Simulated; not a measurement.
# MgAu: one cell under several functionals

How much do pressure and electronic structure of MgAu hang on the functional? The cell is held and solved under LDA, PBEsol, r²SCAN. Some runs scale the volume too.

Method: DFT, scalar-relativistic, functionals as named in each step.

## (1) The starting structure

It takes space group Pm-3m (No. 221, cubic). Conventional cell: a = 3.259 Å, b = 3.259 Å, c = 3.259 Å, α = 90.00°, β = 90.00°, γ = 90.00°. Mg (site symmetry m-3m) is surrounded by 8 Au at 2.82 Å. Around Au (site symmetry m-3m) lie 8 Mg at 2.82 Å.

Coordinates:

```cif
data_structure
_symmetry_space_group_name_H-M 'Pm-3m'
_symmetry_Int_Tables_number 221
_cell_length_a 3.2590
_cell_length_b 3.2590
_cell_length_c 3.2590
_cell_angle_alpha 90.000
_cell_angle_beta 90.000
_cell_angle_gamma 90.000
_cell_volume 34.61
loop_
_atom_site_label
_atom_site_type_symbol
_atom_site_symmetry_multiplicity
_atom_site_Wyckoff_symbol
_atom_site_fract_x
_atom_site_fract_y
_atom_site_fract_z
_atom_site_occupancy
Mg1 Mg 1 b 0.50000 0.50000 0.50000 1
Au1 Au 1 a 0.00000 0.00000 0.00000 1
```

The file gives the conventional cell by its symmetry; the runs use the cell typed in the input.

Atoms are numbered in the order of the input: Mg1, Au2.

## (2) LDA, LAPW

The input, input.yaml:

```yaml
crystal:
  lattice:
    - [3.259, 0.0, 0.0]
    - [0.0, 3.259, 0.0]
    - [0.0, 0.0, 3.259]
  atoms:
    - { symbol: Mg, position: [0.5, 0.5, 0.5] }
    - { symbol: Au, position: [0.0, 0.0, 0.0] }
kpoints:
  mp_grid: { grid: [13, 13, 13] }
  band_path:
    path:
      - [0.0, 0.0, 0.0]
      - [0.0, 0.5, 0.0]
      - [0.5, 0.5, 0.0]
      - [0.0, 0.0, 0.0]
      - [0.5, 0.5, 0.5]
      - [0.0, 0.5, 0.0]
      - [0.5, 0.5, 0.5]
      - [0.5, 0.5, 0.0]
    npoints: 5
scf:
  occupations: { method: fermi_dirac, width: 0.05 }
hamiltonian:
  xc: lda
  pseudopotentials: { kind: all_electron, lapw: { basis_error: 0.00025 } }
output:
  forces: true
  stress: true
  eigenvalues: true
```

The log of the run (excerpt; [...] marks lines left out):

```text
LAPW: plane waves up to 7.965 Å⁻¹, error target 2.5e-4 eV per atom; small_component_spin mean_spin; Mg in spheres of 1.273 Å, 10 of its electrons in bands, Dirac shells []; Au in spheres of 1.550 Å, 43 of its electrons in bands, Dirac shells []
[...]
Pseudopotentials: kind: all_electron
Pseudopotential: Mg, LAPW, valence charge 10, Koelling and Harmon's equation, gaussian nucleus
Pseudopotential: Au, LAPW, valence charge 43, Koelling and Harmon's equation, gaussian nucleus
Functional definition: SPW92
[...]
Crystal: 2 atoms, lattice volume = 34.614 Å³
Basis set: ecut = 241.72433840599095 eV, 305 PW (Γ), exchange–correlation at level 2
Bands: 32, of which v1, the nominal top of the filled ones, is band 27 counted from 1 (26 counted from 0)
Symmetry: 48 space group operations
Space group: Pm-3m (ITA 221), of the structure as read, at distance tolerance 3.3e-5 Å
k-points: 84 of 2197
[...]
SCF iter   1: F=—  HF=-522371.773878 eV  |F-HF|=—  |Δ(HF+E_count)|=         —  Δρ=1.93e-2  dr2=8.47e-2  ethr=1.59e-4  ⟨swp⟩=3.0  Hψ=16876  notcnv=0
[...]
the basis was enlarged: its passes take 366.7 KiB over the memory plan, 1 of 1 planned eigensolver slots
[...]
SCF iter  10: F=-522371.188131 eV  HF=-522371.188131 eV  |F-HF|=2.39e-9  |Δ(HF+E_count)|=   1.60e-7  Δρ=1.17e-5  dr2=4.26e-8  ethr=8.10e-10  ⟨swp⟩=2.0  Hψ=7690  notcnv=0
[...]
NSCF: frozen V_eff on 36 k-points
SCF converged after 10 iterations
Free energy (F): -522371.188131 eV
[...]
E sigma→0 (E₀):  -522371.185284 eV
Entropy (-TS):   -0.005693 eV (-2.846 meV/atom)
Fermi energy:    16.093805 eV
[...]
--- Forces (eV/Å), atoms counted from 1 ---
  atom   1  Mg     0.00000000     0.00000000     0.00000000
  atom   2  Au    -0.00000000    -0.00000000     0.00000000
[...]
--- Stress (GPa, compression-positive) ---
       -3.491627       0.000000       0.000000
        0.000000      -3.491627       0.000000
        0.000000       0.000000      -3.491627
  P = ⅓ Tr σ = -3.4916 GPa (-34.916 kbar)
--- Band table (eV; the first three rows and the last of 84) ---
[...]
```

Run time: 37 s. Hardware: 1 thread, shared host.

Read from it: pressure -3.49 GPa; no gap.

## (3) LDA, PAW

Edit input.yaml of step 2 so:

```diff
@@ -25,3 +25,3 @@
   xc: lda
-  pseudopotentials: { kind: all_electron, lapw: { basis_error: 0.00025 } }
+  pseudopotentials: { kind: paw }
 output:
@@ -30 +30,2 @@
   eigenvalues: true
+  efg: { contact_densities: true }
```

The log of the run (excerpt; [...] marks lines left out):

```text
Au: output.efg is read without spin–orbit coupling, which moves field gradients at and beside such atoms by some per cent and up to a factor of two; PAW files take it under magnetization.noncollinear and magnetization.spin_orbit
[...]
Pseudopotentials: kind: paw
Pseudopotential: Mg, paw, valence charge 10, recommended cutoff 420 eV (normal)
Pseudopotential: Au, paw, valence charge 19, recommended cutoff 420 eV (normal)
[... 1 set-up line as earlier in the session ...]
[...]
Crystal: 2 atoms, lattice volume = 34.614 Å³
Basis set: ecut = 420 eV, 691 PW (Γ)
Bands: 19, of which v1, the nominal top of the filled ones, is band 15 counted from 1 (14 counted from 0)
[... 2 set-up lines as earlier in the session ...]
k-points: 84 of 2197
[...]
  atom   1  Mg     0.00000000     0.00000000     0.00000000
  atom   2  Au    -0.00000000    -0.00000000    -0.00000000
[...]
--- Stress (GPa, compression-positive) ---
       -3.515306      -0.000000      -0.000000
        0.000000      -3.515306       0.000000
       -0.000000       0.000000      -3.515306
  P = ⅓ Tr σ = -3.5153 GPa (-35.153 kbar)
--- PAW observables at the nuclei: V_zz in 10²¹ V/m², potentials from the cell's mean, atoms counted from 1 ---
  atom   1  Mg V_zz =    +0.000000   η = 0.0000   by run symmetry: forbidden
            electrostatic potential = -1109.015360 V   contact ρ = 7715.718058 e/Å³
  atom   2  Au V_zz =    +0.000000   η = 0.0000   by run symmetry: forbidden
            electrostatic potential = -16453.841621 V   contact ρ = 13029025.257356 e/Å³
--- Band table (eV; the first three rows and the last of 84) ---
  k-point 0: bands = ["-92.2078", "-60.9854", "-43.4965", "-43.4965", "-43.4965", "-28.4077", "-28.4077", "-28.4077", "4.8783", "8.2418", "8.2418", "10.0180", "10.0180", "10.0180", "19.4025", "19.4025", "19.4025", "23.0178", "23.0178"]
[...]
```

Wall time 5.6 s (1 thread, shared host).

In short: pressure -3.52 GPa; no gap.

## (4) PBEsol, LAPW

Edit input.yaml of step 3 so:

```diff
@@ -24,4 +24,4 @@
 hamiltonian:
-  xc: lda
-  pseudopotentials: { kind: paw }
+  xc: pbesol
+  pseudopotentials: { kind: all_electron, lapw: { basis_error: 0.00025 } }
 output:
@@ -30,2 +30 @@
   eigenvalues: true
-  efg: { contact_densities: true }
```

The log of the run (excerpt; [...] marks lines left out):

```text
LAPW: plane waves up to 7.960 Å⁻¹, error target 2.5e-4 eV per atom; small_component_spin mean_spin; Mg in spheres of 1.271 Å, 10 of its electrons in bands, Dirac shells []; Au in spheres of 1.551 Å, 43 of its electrons in bands, Dirac shells []
[...]
[... 3 set-up lines as earlier in the session ...]
Functional definition: PBEsol
[...]
Crystal: 2 atoms, lattice volume = 34.614 Å³
Basis set: ecut = 241.41941479300266 eV, 305 PW (Γ), exchange–correlation at level 2
Bands: 32, of which v1, the nominal top of the filled ones, is band 27 counted from 1 (26 counted from 0)
[... 2 set-up lines as earlier in the session ...]
k-points: 84 of 2197
[...]
the basis was enlarged: its passes take 348.0 KiB over the memory plan, 1 of 1 planned eigensolver slots
[...]
SCF iter  10: F=-522523.518373 eV  HF=-522523.518373 eV  |F-HF|=1.96e-8  |Δ(HF+E_count)|=   4.31e-9  Δρ=8.38e-6  dr2=2.52e-8  ethr=6.46e-10  ⟨swp⟩=2.0  Hψ=7690  notcnv=0
[...]
NSCF: frozen V_eff on 36 k-points
SCF converged after 10 iterations
Free energy (F): -522523.518373 eV
[...]
E sigma→0 (E₀):  -522523.515593 eV
Entropy (-TS):   -0.005561 eV (-2.780 meV/atom)
Fermi energy:    16.284377 eV
[...]
--- Forces (eV/Å), atoms counted from 1 ---
  atom   1  Mg    -0.00000000     0.00000000    -0.00000000
  atom   2  Au    -0.00000000     0.00000000     0.00000000
[...]
--- Stress (GPa, compression-positive) ---
       -0.159830       0.000000       0.000000
        0.000000      -0.159830       0.000000
        0.000000       0.000000      -0.159830
  P = ⅓ Tr σ = -0.1598 GPa (-1.598 kbar)
--- Band table (eV; the first three rows and the last of 84) ---
[...]
```

Wall time 37 s (1 thread, shared host).

Read from it: pressure -0.16 GPa; no gap.

## (5) PBEsol, PAW

Edit input.yaml of step 4 so:

```diff
@@ -25,3 +25,3 @@
   xc: pbesol
-  pseudopotentials: { kind: all_electron, lapw: { basis_error: 0.00025 } }
+  pseudopotentials: { kind: paw }
 output:
@@ -30 +30,2 @@
   eigenvalues: true
+  efg: { contact_densities: true }
```

The log of the run (excerpt; [...] marks lines left out):

```text
Au: output.efg is read without spin–orbit coupling, which moves field gradients at and beside such atoms by some per cent and up to a factor of two; PAW files take it under magnetization.noncollinear and magnetization.spin_orbit
[...]
[... 4 set-up lines as earlier in the session ...]
[...]
Crystal: 2 atoms, lattice volume = 34.614 Å³
Basis set: ecut = 420 eV, 691 PW (Γ), exchange–correlation on 48×48×48 points (8 copies of the dense FFT grid, shifted against one another)
Bands: 19, of which v1, the nominal top of the filled ones, is band 15 counted from 1 (14 counted from 0)
[... 2 set-up lines as earlier in the session ...]
k-points: 84 of 2197
[...]
  atom   1  Mg     0.00000000     0.00000000    -0.00000000
  atom   2  Au    -0.00000000     0.00000000     0.00000000
[...]
--- Stress (GPa, compression-positive) ---
       -0.138597       0.000000       0.000000
        0.000000      -0.138597       0.000000
        0.000000       0.000000      -0.138597
  P = ⅓ Tr σ = -0.1386 GPa (-1.386 kbar)
--- PAW observables at the nuclei: V_zz in 10²¹ V/m², potentials from the cell's mean, atoms counted from 1 ---
  atom   1  Mg V_zz =    +0.000000   η = 0.0000   by run symmetry: forbidden
            electrostatic potential = -1109.567894 V   contact ρ = 7764.077987 e/Å³
  atom   2  Au V_zz =    +0.000000   η = 0.0000   by run symmetry: forbidden
            electrostatic potential = -16453.666885 V   contact ρ = 13062420.876234 e/Å³
--- Band table (eV; the first three rows and the last of 84) ---
  k-point 0: bands = ["-91.9268", "-61.1011", "-43.2921", "-43.2921", "-43.2921", "-28.0392", "-28.0392", "-28.0392", "5.0676", "8.4165", "8.4165", "10.2010", "10.2010", "10.2010", "19.6326", "19.6326", "19.6326", "23.1531", "23.1531"]
[...]
```

Run time: 7.3 s. Hardware: 1 thread, shared host.

Read from it: pressure -0.14 GPa; no gap.

## (6) PBEsol, LAPW, volume × 0.96

The input, input.yaml:

```yaml
crystal:
  lattice:
    - [3.2149540601, 0.0, 0.0]
    - [0.0, 3.2149540601, 0.0]
    - [0.0, 0.0, 3.2149540601]
  atoms:
    - { symbol: Mg, position: [0.5, 0.5, 0.5] }
    - { symbol: Au, position: [0.0, 0.0, 0.0] }
kpoints:
  mp_grid: { grid: [13, 13, 13] }
scf:
  occupations: { method: fermi_dirac, width: 0.05 }
hamiltonian:
  xc: pbesol
  pseudopotentials: { kind: all_electron, lapw: { basis_error: 0.00025 } }
output:
  forces: true
  stress: true
  eigenvalues: true
```

The log of the run (excerpt; [...] marks lines left out):

```text
LAPW: plane waves up to 8.091 Å⁻¹, error target 2.5e-4 eV per atom; small_component_spin mean_spin; Mg in spheres of 1.255 Å, 10 of its electrons in bands, Dirac shells []; Au in spheres of 1.529 Å, 43 of its electrons in bands, Dirac shells []
[...]
[... 4 set-up lines as earlier in the session ...]
[...]
Crystal: 2 atoms, lattice volume = 33.230 Å³
Basis set: ecut = 249.43912381489014 eV, 305 PW (Γ), exchange–correlation at level 2
Bands: 32, of which v1, the nominal top of the filled ones, is band 27 counted from 1 (26 counted from 0)
[... 1 set-up line as earlier in the session ...]
Space group: Pm-3m (ITA 221), of the structure as read, at distance tolerance 3.2e-5 Å
k-points: 84 of 2197
[...]
SCF iter   1: F=—  HF=-522524.154139 eV  |F-HF|=—  |Δ(HF+E_count)|=         —  Δρ=2.26e-2  dr2=1.27e-1  ethr=2.40e-4  ⟨swp⟩=3.0  Hψ=16718  notcnv=0
[...]
the basis was enlarged: its passes take 346.4 KiB over the memory plan, 1 of 1 planned eigensolver slots
[...]
SCF iter  10: F=-522523.502648 eV  HF=-522523.502648 eV  |F-HF|=7.97e-9  |Δ(HF+E_count)|=   1.95e-8  Δρ=5.89e-6  dr2=1.40e-8  ethr=5.58e-10  ⟨swp⟩=2.0  Hψ=7690  notcnv=0
[...]
SCF converged after 10 iterations
Free energy (F): -522523.502648 eV
[...]
E sigma→0 (E₀):  -522523.500049 eV
Entropy (-TS):   -0.005197 eV (-2.599 meV/atom)
Fermi energy:    17.148263 eV
[...]
--- Forces (eV/Å), atoms counted from 1 ---
  atom   1  Mg    -0.00000000     0.00000000    -0.00000000
  atom   2  Au    -0.00000000     0.00000000     0.00000000
[...]
--- Stress (GPa, compression-positive) ---
        3.958665      -0.000000      -0.000000
       -0.000000       3.958665       0.000000
       -0.000000       0.000000       3.958665
  P = ⅓ Tr σ = 3.9587 GPa (39.587 kbar)
--- Band table (eV; the first three rows and the last of 84) ---
[...]
```

Run time: 38 s. Hardware: 1 thread, shared host.

This run gives: pressure 3.96 GPa; no gap.

## (7) PBEsol, PAW, volume × 0.96

Edit input.yaml of step 6 so:

```diff
@@ -14,3 +14,3 @@
   xc: pbesol
-  pseudopotentials: { kind: all_electron, lapw: { basis_error: 0.00025 } }
+  pseudopotentials: { kind: paw }
 output:
@@ -19 +19,2 @@
   eigenvalues: true
+  efg: { contact_densities: true }
```

The log of the run (excerpt; [...] marks lines left out):

```text
Au: output.efg is read without spin–orbit coupling, which moves field gradients at and beside such atoms by some per cent and up to a factor of two; PAW files take it under magnetization.noncollinear and magnetization.spin_orbit
[...]
[... 4 set-up lines as earlier in the session ...]
[...]
Crystal: 2 atoms, lattice volume = 33.230 Å³
Basis set: ecut = 420 eV, 619 PW (Γ), exchange–correlation on 48×48×48 points (8 copies of the dense FFT grid, shifted against one another)
Bands: 19, of which v1, the nominal top of the filled ones, is band 15 counted from 1 (14 counted from 0)
[... 2 set-up lines as earlier in the session ...]
k-points: 84 of 2197
[...]
  atom   1  Mg     0.00000000     0.00000000     0.00000000
  atom   2  Au    -0.00000000     0.00000000    -0.00000000
[...]
--- Stress (GPa, compression-positive) ---
        3.981003       0.000000       0.000000
        0.000000       3.981003       0.000000
        0.000000       0.000000       3.981003
  P = ⅓ Tr σ = 3.9810 GPa (39.810 kbar)
--- PAW observables at the nuclei: V_zz in 10²¹ V/m², potentials from the cell's mean, atoms counted from 1 ---
  atom   1  Mg V_zz =    -0.000000   η = 0.0000   by run symmetry: forbidden
            electrostatic potential = -1110.529946 V   contact ρ = 7764.200823 e/Å³
  atom   2  Au V_zz =    -0.000000   η = 0.0000   by run symmetry: forbidden
            electrostatic potential = -16454.415053 V   contact ρ = 13062430.280670 e/Å³
--- Band table (eV; the first three rows and the last of 84) ---
  k-point 0: bands = ["-91.2909", "-60.2729", "-42.6567", "-42.6567", "-42.6567", "-27.2111", "-27.2111", "-27.2111", "5.5281", "8.9407", "8.9407", "10.8666", "10.8666", "10.8666", "20.5155", "20.5155", "20.5155", "24.0962", "24.0962"]
[...]
```

Wall time 5.7 s (1 thread, shared host).

Result: pressure 3.98 GPa; no gap.

## (8) r²SCAN, LAPW

The input, input.yaml:

```yaml
crystal:
  lattice:
    - [3.259, 0.0, 0.0]
    - [0.0, 3.259, 0.0]
    - [0.0, 0.0, 3.259]
  atoms:
    - { symbol: Mg, position: [0.5, 0.5, 0.5] }
    - { symbol: Au, position: [0.0, 0.0, 0.0] }
kpoints:
  mp_grid: { grid: [13, 13, 13] }
  band_path:
    path:
      - [0.0, 0.0, 0.0]
      - [0.0, 0.5, 0.0]
      - [0.5, 0.5, 0.0]
      - [0.0, 0.0, 0.0]
      - [0.5, 0.5, 0.5]
      - [0.0, 0.5, 0.0]
      - [0.5, 0.5, 0.5]
      - [0.5, 0.5, 0.0]
    npoints: 5
scf:
  occupations: { method: fermi_dirac, width: 0.05 }
hamiltonian:
  xc: r2scan
  pseudopotentials: { kind: all_electron, lapw: { basis_error: 0.00025 } }
output:
  forces: true
  stress: true
  eigenvalues: true
```

The log of the run (excerpt; [...] marks lines left out):

```text
LAPW: plane waves up to 7.959 Å⁻¹, error target 2.5e-4 eV per atom; small_component_spin mean_spin; Mg in spheres of 1.271 Å, 10 of its electrons in bands, Dirac shells []; Au in spheres of 1.551 Å, 43 of its electrons in bands, Dirac shells []
[...]
[... 3 set-up lines as earlier in the session ...]
Functional definition: r2SCAN
[...]
Crystal: 2 atoms, lattice volume = 34.614 Å³
Basis set: ecut = 241.33772544137727 eV, 305 PW (Γ), exchange–correlation at level 3
Bands: 32, of which v1, the nominal top of the filled ones, is band 27 counted from 1 (26 counted from 0)
[... 2 set-up lines as earlier in the session ...]
k-points: 84 of 2197
[...]
the basis was enlarged: its passes take 2.6 MiB over the memory plan, 1 of 1 planned eigensolver slots
[...]
SCF iter  10: F=-522740.579673 eV  HF=-522740.579673 eV  |F-HF|=7.04e-9  |Δ(HF+E_count)|=   5.94e-9  Δρ=8.57e-6  dr2=2.18e-8  dr2_τ=3.05e-8  ethr=2.28e-10  ⟨swp⟩=3.0  Hψ=8025  notcnv=0
[...]
NSCF: frozen V_eff on 36 k-points
SCF converged after 10 iterations
Free energy (F): -522740.579673 eV
[...]
E sigma→0 (E₀):  -522740.577076 eV
Entropy (-TS):   -0.005193 eV (-2.596 meV/atom)
Fermi energy:    16.351187 eV
[...]
--- Forces (eV/Å), atoms counted from 1 ---
  atom   1  Mg    -0.00000000    -0.00000000     0.00000000
  atom   2  Au    -0.00000000     0.00000000     0.00000000
[...]
--- Stress (GPa, compression-positive) ---
        0.925453       0.000000       0.000000
        0.000000       0.925453       0.000000
        0.000000       0.000000       0.925453
  P = ⅓ Tr σ = 0.9255 GPa (9.255 kbar)
--- Band table (eV; the first three rows and the last of 84) ---
[...]
```

Run time: 45 s. Hardware: 1 thread, shared host.

Read from it: pressure 0.93 GPa; no gap.

## (9) r²SCAN, PAW

Edit input.yaml of step 8 so:

```diff
@@ -25,3 +25,3 @@
   xc: r2scan
-  pseudopotentials: { kind: all_electron, lapw: { basis_error: 0.00025 } }
+  pseudopotentials: { kind: paw }
 output:
@@ -30 +30,2 @@
   eigenvalues: true
+  efg: { contact_densities: true }
```

The log of the run (excerpt; [...] marks lines left out):

```text
Au: output.efg is read without spin–orbit coupling, which moves field gradients at and beside such atoms by some per cent and up to a factor of two; PAW files take it under magnetization.noncollinear and magnetization.spin_orbit
[...]
[... 1 set-up line as earlier in the session ...]
Pseudopotential: Mg, paw, valence charge 10, recommended cutoff 500 eV (meta_gga)
Pseudopotential: Au, paw, valence charge 19, recommended cutoff 500 eV (meta_gga)
[... 1 set-up line as earlier in the session ...]
[...]
Crystal: 2 atoms, lattice volume = 34.614 Å³
Basis set: ecut = 500 eV, 895 PW (Γ), exchange–correlation on 96×96×96 points (64 copies of the dense FFT grid, shifted against one another)
Bands: 19, of which v1, the nominal top of the filled ones, is band 15 counted from 1 (14 counted from 0)
[... 2 set-up lines as earlier in the session ...]
k-points: 84 of 2197
[...]
  atom   1  Mg     0.00000000    -0.00000000     0.00000000
  atom   2  Au    -0.00000000    -0.00000000     0.00000000
[...]
--- Stress (GPa, compression-positive) ---
        0.976934       0.000000       0.000000
       -0.000000       0.976934       0.000000
        0.000000       0.000000       0.976934
  P = ⅓ Tr σ = 0.9769 GPa (9.769 kbar)
--- PAW observables at the nuclei: V_zz in 10²¹ V/m², potentials from the cell's mean, atoms counted from 1 ---
  atom   1  Mg V_zz =    +0.000000   η = 0.0000   by run symmetry: forbidden
            electrostatic potential = -1110.542411 V   contact ρ = 7783.851269 e/Å³
  atom   2  Au V_zz =    -0.000000   η = 0.0000   by run symmetry: forbidden
            electrostatic potential = -16454.068172 V   contact ρ = 13073115.843947 e/Å³
--- Band table (eV; the first three rows and the last of 84) ---
  k-point 0: bands = ["-94.0883", "-64.4997", "-44.9054", "-44.9054", "-44.9054", "-29.5969", "-29.5969", "-29.5969", "4.6801", "8.1315", "8.1315", "9.9838", "9.9838", "9.9838", "20.0569", "20.0569", "20.0569", "23.6521", "23.6521"]
[...]
```

Wall time 10 s (1 thread, shared host).

Read from it: pressure 0.98 GPa; no gap.

## (10) Functionals side by side

```
                        run  pressure (GPa)  SCF cycles, all passes
                  LDA, LAPW           -3.49                      10
                   LDA, PAW           -3.52                       6
               PBEsol, LAPW           -0.16                      10
                PBEsol, PAW           -0.14                       6
PBEsol, LAPW, volume × 0.96            3.96                      10
 PBEsol, PAW, volume × 0.96            3.98                       6
               r²SCAN, LAPW            0.93                      10
                r²SCAN, PAW            0.98                       7
```

## (11) Summary of results

| quantity | value |
| --- | --- |
| pressure, LDA (LAPW) | -3.49 GPa |
| pressure, PBEsol (LAPW) | -0.16 GPa |
| pressure, r²SCAN (LAPW) | 0.93 GPa |
| pressure, PBEsol, LAPW, volume × 0.96 | 3.96 GPa |

In words: LAPW pressures run LDA (-3.5 GPa) < PBEsol (-0.2 GPa) < r²SCAN (0.9 GPa); a lower pressure means a smaller equilibrium volume. A straight line through the two PBEsol volumes puts zero pressure near 17.28 Å³/atom. Over the pairs set side by side here (LDA, PBEsol, PBEsol, r²SCAN), PAW stays within 0.05 GPa of LAPW. Spin-orbit coupling is left out, though the cell holds Au; in elements this heavy it can shift bands and gaps by tenths of an eV.
